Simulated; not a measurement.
# N on a SiC(100) slab cut from the P6_3mc phase: a line through a two-coordinate scan, part 2 of 2

Aim: follow the energy of N on a SiC(100) slab cut from the P6_3mc phase (8 atoms of substrate and one adsorbate in a 1 × 1 cell) along one coordinate, height of N9 above the plane of C8, with the other held at position of N9 along the diagonal of the surface cell, from above C8 = 4.41 Å.

DFT LDA, scalar-relativistic, plane waves, PAW. Earlier steps stand in the parts before.

## Step 7: The run at (4.41 Å, 2.03 Å)

input.yaml reads:

```yaml
crystal:
  lattice:
    - [3.0563072972, 0.0, 0.0]
    - [0.0, 5.0163291782, 0.0]
    - [0.0, 0.0, 20.4250251279]
  atoms:
    - { symbol: Si, position: [0.0, 0.9953970936, 0.1958381924] }
    - { symbol: C, position: [0.0, 0.6196029064, 0.1958381924] }
    - { symbol: Si, position: [0.5, 0.4953970936, 0.2390342185] }
    - { symbol: C, position: [0.5, 0.1196029064, 0.2390342185] }
    - { symbol: Si, position: [0.5, 0.9933394627, 0.3292347769] }
    - { symbol: C, position: [0.5, 0.6245248131, 0.3294620292] }
    - { symbol: Si, position: [0.0, 0.4657447869, 0.3562293512] }
    - { symbol: C, position: [0.0, 0.1236384371, 0.3635258748] }
    - { symbol: "N", position: [0.75, 0.8736384371, 0.4629137574], spin: 3.0 }
basis:
  ecutwfc: 420
kpoints:
  mp_grid: { grid: [9, 6, 1] }
hamiltonian:
  xc: lda
  pseudopotentials: { kind: paw, paw: { folder: soft_1 } }
scf:
  occupations: { method: gaussian, width: 0.05 }
output:
  forces: true
  eigenvalues: true
  populations: true
magnetization:
  spin_polarized: true
efield:
  axis: 3
  dipole_correction: true
  ramp_width: 0.04
```

Launch:

```
dft run input.yaml --threads 1 --pin off --max-ram 3072MiB --backend cpu --events-out ev --progress --plain --runs-dir out
```

Output:

```text
[... 64 lines left out ...]
SCF 1 converged in 21 iterations: F = -3771.312546 eV  dr2 = 1.07e-10
this state was not tested for a lower state beside it, because the mixer in use, unlike msr1, does not test its closes by its own steps (another_mixer; see scf.mixing.algorithm and scf.lower_state_search)
SCF converged after 21 iterations
an eigenvalue changed by more than its tolerance at an iteration that met the thresholds in force, so the SCF went on 5 times, its first undamped step at iteration 17: the last check found none over its tolerance
Magnetization: 2.8854 μB (19.9427 up, 17.0573 down)
Absolute magnetization: 2.9049 μB (∫|ρ↑−ρ↓|, with the PAW one-centre terms)
Spin contamination: 0.0538 ħ² per cell (⟨S²⟩ above its minimum at these occupations)
Per-site moments (μB) at R_I (Å): [(0.008212247228802943, 0.7719231606960638), (0.015485558542561614, 0.7719231606960638), (0.004153403905437486, 0.7719231606960638), (0.0009147867557653841, 0.7719231606960638), (0.0033152092455435603, 0.743991673239543), (0.020496886675374873, 0.7457654070503827), (0.009846316470502098, 0.7105630282513888), (0.023549563549922742, 0.7105630282513888), (2.2936416921753446, 1.0335109743714417)]
Free energy (F): -3771.312546 eV
Harris-Foulkes:  -3771.312546 eV  (|F-HF|=9.23e-11)
Internal energy: -3771.310807 eV  (E = F + TS)
E sigma→0 (E₀):  -3771.311677 eV
Entropy (-TS):   -0.001738 eV (-0.193 meV/atom)
Fermi energy:    -1.222377 eV
Dipole field:    D = -0.048817 V/Å  (p = -0.084480 e·Å, saw-weighted, corrected)
Work function:   Φ+ = 6.1547 eV   Φ− = 5.1576 eV
Levels:          The Fermi level and band energies are counted from a zero that moves with the ramp; work functions are not
--- Per-component energies (eV) ---
  E_band       = -275.622649
  E_kinetic    = 640.203875
  E_local      = -13766.830357  (includes V_loc(G=0)·N_el)
  E_nonlocal   = 231.279616
  E_hartree    = 6590.101455
  E_xc         = -468.810068
  E_vxc        = -497.224008  (∫ρ·V_xc dr)
  E_paw        = -2427.475000  (= ΣΔE_a)
  E_vpaw       = -62.383283  (= ΣTr[D̂ρ^β])
  E_aug_tail   = 0.000902  (compensation charges beyond the density's cutoff)
  E_efield     = 0.002062  (sawtooth field / dipole correction)
  E_vefield    = -0.872870  (∫n·V_field dr)
  E_ewald      = 5429.548011
  E_core_change = 0.668697  (= ΣΔE_core)
  E_smearing   = -0.001738  (= −TS)
  E_closure    = -0.000000  (closes the sum)
  Σ components = -3771.312546   (vs F -3771.312546, Δ=0.00e0)
--- Forces (eV/Å), atoms counted from 1 ---
  atom   1  Si    -0.00010154    -2.18412926     2.11299514
  atom   2  C      0.00289075     1.31659922     1.47590627
  atom   3  Si    -0.00024389     0.69303738    -2.57922756
  atom   4  C     -0.02039589     0.23300245    -1.00032440
  atom   5  Si     0.00186357    -0.22783942    -0.02954407
  atom   6  C     -0.01220206    -0.09006897    -0.12186179
  atom   7  Si    -0.04470260     0.64429897     0.49554456
  atom   8  C     -0.00264929    -0.26613034     0.06118057
  atom   9  N      0.07553837    -0.11875240    -0.41450568
  max |Σ_I F_I| component: 1.63e-4 eV/Å
--- Band table (eV; the first three rows and the last of 56) ---
  k-point 0 ↑: bands = ["-16.9974", "-15.1708", "-14.6220", "-13.2685", "-11.5782", "-10.2655", "-9.2321", "-7.5370", "-5.7984", "-5.2022", "-4.6136", "-4.0447", "-3.7453", "-3.6762", "-3.0356", "-2.7732", "-2.5585", "-2.1345", "-1.6651", "-1.2460", "-0.2522", "1.3182", "1.8674", "2.7641", "3.4006", "3.9279", "4.6467", "5.0057", "5.1040"]
  k-point 1 ↑: bands = ["-16.8659", "-15.1191", "-14.6128", "-13.7507", "-12.0061", "-9.5465", "-9.0250", "-7.0088", "-6.3299", "-5.1092", "-4.4316", "-3.8974", "-3.8076", "-3.6478", "-3.1901", "-3.0787", "-2.5643", "-2.1814", "-1.8130", "-1.3538", "-0.2489", "1.2634", "1.8586", "2.6896", "3.4766", "3.9678", "4.6943", "4.8195", "5.1720"]
  k-point 2 ↑: bands = ["-16.4811", "-15.1372", "-14.8596", "-14.0748", "-12.8012", "-8.6991", "-8.0052", "-7.1389", "-5.8196", "-4.8525", "-4.6222", "-4.2479", "-3.9600", "-3.7892", "-3.3703", "-3.1924", "-2.5798", "-2.3540", "-2.1506", "-1.6516", "-0.3705", "1.2541", "2.0737", "2.8389", "3.6310", "4.1654", "4.4468", "4.9187", "5.1549"]
  k-point 27 ↓: bands = ["-14.5140", "-12.9947", "-12.6680", "-11.8772", "-10.7202", "-9.4251", "-9.0009", "-8.5338", "-7.4285", "-6.9399", "-6.1706", "-5.5566", "-5.1389", "-4.4447", "-3.8977", "-3.0951", "-2.1917", "-1.0622", "-0.4982", "0.0408", "0.5743", "1.5970", "2.8051", "3.1239", "3.6190", "4.1835", "4.6000", "5.6736", "6.2671"]
--- Löwdin populations: 9 sites ---
  site symbol       q [e]    m [muB]
     0     Si      3.1118     0.0410
     1      C      4.8080     0.0267
     2     Si      3.0321     0.0080
     3      C      4.8846     0.0005
     4     Si      2.9383     0.0042
     5      C      4.9189     0.0275
     6     Si      2.9548     0.0537
     7      C      4.8304     0.0211
     8      N      5.1050     2.6926
  spilling = 0.011245 (of n_electrons = 37.000000)
```

It took 89 s on 1 thread of Intel Xeon Platinum 8488C (Sapphire Rapids), shared host; peak memory 0.72 GiB.

Read from this run: work function 6.15 eV (top face), 5.16 eV (bottom face); dipole along +c -0.084 e·Å per cell.

## Step 8: Point (4.41 Å, 2.53 Å)

input.yaml: that of step 7 with these lines changed.

```diff
@@ -14,3 +14,3 @@
     - { symbol: C, position: [0.0, 0.1236384371, 0.3635258748] }
-    - { symbol: "N", position: [0.75, 0.8736384371, 0.4629137574], spin: 3.0 }
+    - { symbol: "N", position: [0.75, 0.8736384371, 0.4873935315], spin: 3.0 }
 basis:
```

Launch:

```
dft run input.yaml --threads 1 --pin off --max-ram 3072MiB --backend cpu --events-out ev --progress --plain --runs-dir out
```

Output, shortened:

```text
[...]
this state was not tested for a lower state beside it, because the mixer in use, unlike msr1, does not test its closes by its own steps (another_mixer; see scf.mixing.algorithm and scf.lower_state_search)
SCF converged after 16 iterations
an eigenvalue changed by more than its tolerance at an iteration that met the thresholds in force, so the SCF went on 1 time: the last check found none over its tolerance
Magnetization: 2.9996 μB (19.9998 up, 17.0002 down)
Absolute magnetization: 3.0052 μB (∫|ρ↑−ρ↓|, with the PAW one-centre terms)
Spin contamination: 0.0056 ħ² per cell (⟨S²⟩ above its minimum at these occupations)
[...]
Free energy (F): -3771.138331 eV
[...]
E sigma→0 (E₀):  -3771.138310 eV
Entropy (-TS):   -0.000043 eV (-0.005 meV/atom)
Fermi energy:    -1.145012 eV
Dipole field:    D = -0.035905 V/Å  (p = -0.062135 e·Å, saw-weighted, corrected)
[...]
--- Forces (eV/Å), atoms counted from 1 ---
  atom   1  Si    -0.00028480    -2.24076241     2.23750149
  atom   2  C     -0.00016409     1.34013948     1.43261142
  atom   3  Si    -0.00001850     0.72268091    -2.58386877
  atom   4  C     -0.00311455     0.20955340    -1.08134028
  atom   5  Si     0.00424049    -0.10046851     0.07764038
  atom   6  C     -0.00479261    -0.03109078    -0.06174000
  atom   7  Si    -0.01619382     0.23988913     0.26110725
  atom   8  C     -0.00463913    -0.10359794     0.01796856
[...]
--- Band table (eV; the first three rows and the last of 56) ---
[...]
--- Löwdin populations: 9 sites ---
  site symbol       q [e]    m [muB]
     0     Si      3.1030     0.0212
     1      C      4.8140     0.0186
     2     Si      3.0291     0.0019
     3      C      4.8878     0.0012
     4     Si      2.9441    -0.0005
     5      C      4.9296     0.0128
     6     Si      2.9565     0.0205
     7      C      4.8708     0.0364
     8      N      5.0525     2.8846
  spilling = 0.011155 (of n_electrons = 37.000000)
```

It took 73 s on 1 thread of Intel Xeon Platinum 8488C (Sapphire Rapids), shared host; peak memory 0.72 GiB.

This gives gap on the mesh 0.18 eV (a mesh can miss band crossings, so it may be none); dipole along +c -0.062 e·Å per cell.

## Step 9: Grid point (4.41 Å, 3.23 Å)

input.yaml: that of step 8 with these lines changed.

```diff
@@ -14,3 +14,3 @@
     - { symbol: C, position: [0.0, 0.1236384371, 0.3635258748] }
-    - { symbol: "N", position: [0.75, 0.8736384371, 0.4873935315], spin: 3.0 }
+    - { symbol: "N", position: [0.75, 0.8736384371, 0.5216652152], spin: 3.0 }
 basis:
```

Launch:

```
dft run input.yaml --threads 1 --pin off --max-ram 3072MiB --backend cpu --events-out ev --progress --plain --runs-dir out
```

Output, shortened:

```text
Warning: <dir> the record states the generating functional pbe (its physics header spells it `PBE`), which answers neither for hamiltonian.xc's functional nor for the lda family's — results may be inconsistent (PPs are generated against a specific XC)
[...]
Warning: RAYON_NUM_THREADS=1 ignored (pool sized by the plan → 1); use --threads N
[...]
[... 5 set-up lines as earlier in the session ...]
[...]
Crystal: 9 atoms, lattice volume = 313.145 Å³
Basis set: ecut = 420 eV, 6091 PW (Γ)
Bands: 29, of which v1, the nominal top of the filled ones, is band 19 counted from 1 (18 counted from 0)
[... 1 set-up line as earlier in the session ...]
k-points: 28 of 54 (time reversal used)
[...]
Starting moments: Σ|m| = 3 μB on 1 of 9 sites
[...]
Work function:   Φ+ = 5.5940 eV   Φ− = 5.2224 eV
Levels:          The Fermi level and band energies are counted from a zero that moves with the ramp; work functions are not
[...]
--- Forces (eV/Å), atoms counted from 1 ---
  atom   1  Si    -0.00000339    -2.25446477     2.26096298
  atom   2  C     -0.00008327     1.35000923     1.43303024
  atom   3  Si     0.00012984     0.72091167    -2.59694967
  atom   4  C     -0.00067249     0.20330524    -1.09805440
  atom   5  Si     0.00154492    -0.04581820     0.05771018
  atom   6  C     -0.00093144    -0.01325637    -0.02983329
  atom   7  Si    -0.00363173     0.08586073     0.11584202
  atom   8  C     -0.00356877    -0.05033259     0.00648705
[...]
--- Band table (eV; the first three rows and the last of 56) ---
[...]
--- Löwdin populations: 9 sites ---
  site symbol       q [e]    m [muB]
     0     Si      3.1021     0.0038
     1      C      4.8155     0.0070
     2     Si      3.0284    -0.0000
     3      C      4.8894     0.0009
     4     Si      2.9451    -0.0009
     5      C      4.9334     0.0031
     6     Si      2.9641     0.0022
     7      C      4.8910     0.0182
     8      N      5.0178     2.9658
  spilling = 0.011169 (of n_electrons = 37.000000)
```

It took 71 s on 1 thread of Intel Xeon Platinum 8488C (Sapphire Rapids), shared host; peak memory 0.7 GiB.

Read from this run: gap on the mesh 0.21 eV (a mesh can miss band crossings, so it may be none); dipole along +c -0.031 e·Å per cell.

## Step 10: What came out

This closing draws on all 2 parts.

```
height of N9 above the plane of C8 (Å)  step  energy (eV)  slope (eV per Å)  band gap on the k-mesh (eV)  magnetic moment (μB per cell)  dipole moment (e·Å)
                                  0.52     3         0.90              −7.0                         0.00                           0.00               −0.026
                                  0.89     4         0.00               0.7                         0.00                           0.96               −0.081
                                  1.26     5         0.77               2.5                         0.00                           1.24               −0.103
                                  1.63     6         1.61               1.6                         0.00                           2.09               −0.096
                                  2.03     7         1.92               0.4                         0.00                           2.89               −0.085
                                  2.53     8         2.10               0.3                         0.18                           3.00               −0.062
                                  3.23     9         2.25               0.1                         0.21                           3.00               −0.032
```

Energies count from the lowest point of the line. Slopes come from the forces (and the stress, where the cell changes), not from differences of energies.

In words: Along the line the energy is lowest at 0.89 Å. The highest point computed, at 3.23 Å, lies 2.25 eV above the lowest. The gap on the mesh reads zero on part of the line; semilocal functionals close small gaps early. This is one cut through a surface in two coordinates; the map's lowest point lies off it. Between some neighbouring points the energy changes steeply, from close contacts of the rigid frames or a change of state; the map doesn't tell which. The host is rigid and the atom is kept to this plane, so wells and barriers of the map are not those of diffusion. The gap on the mesh closes on part of the grid.
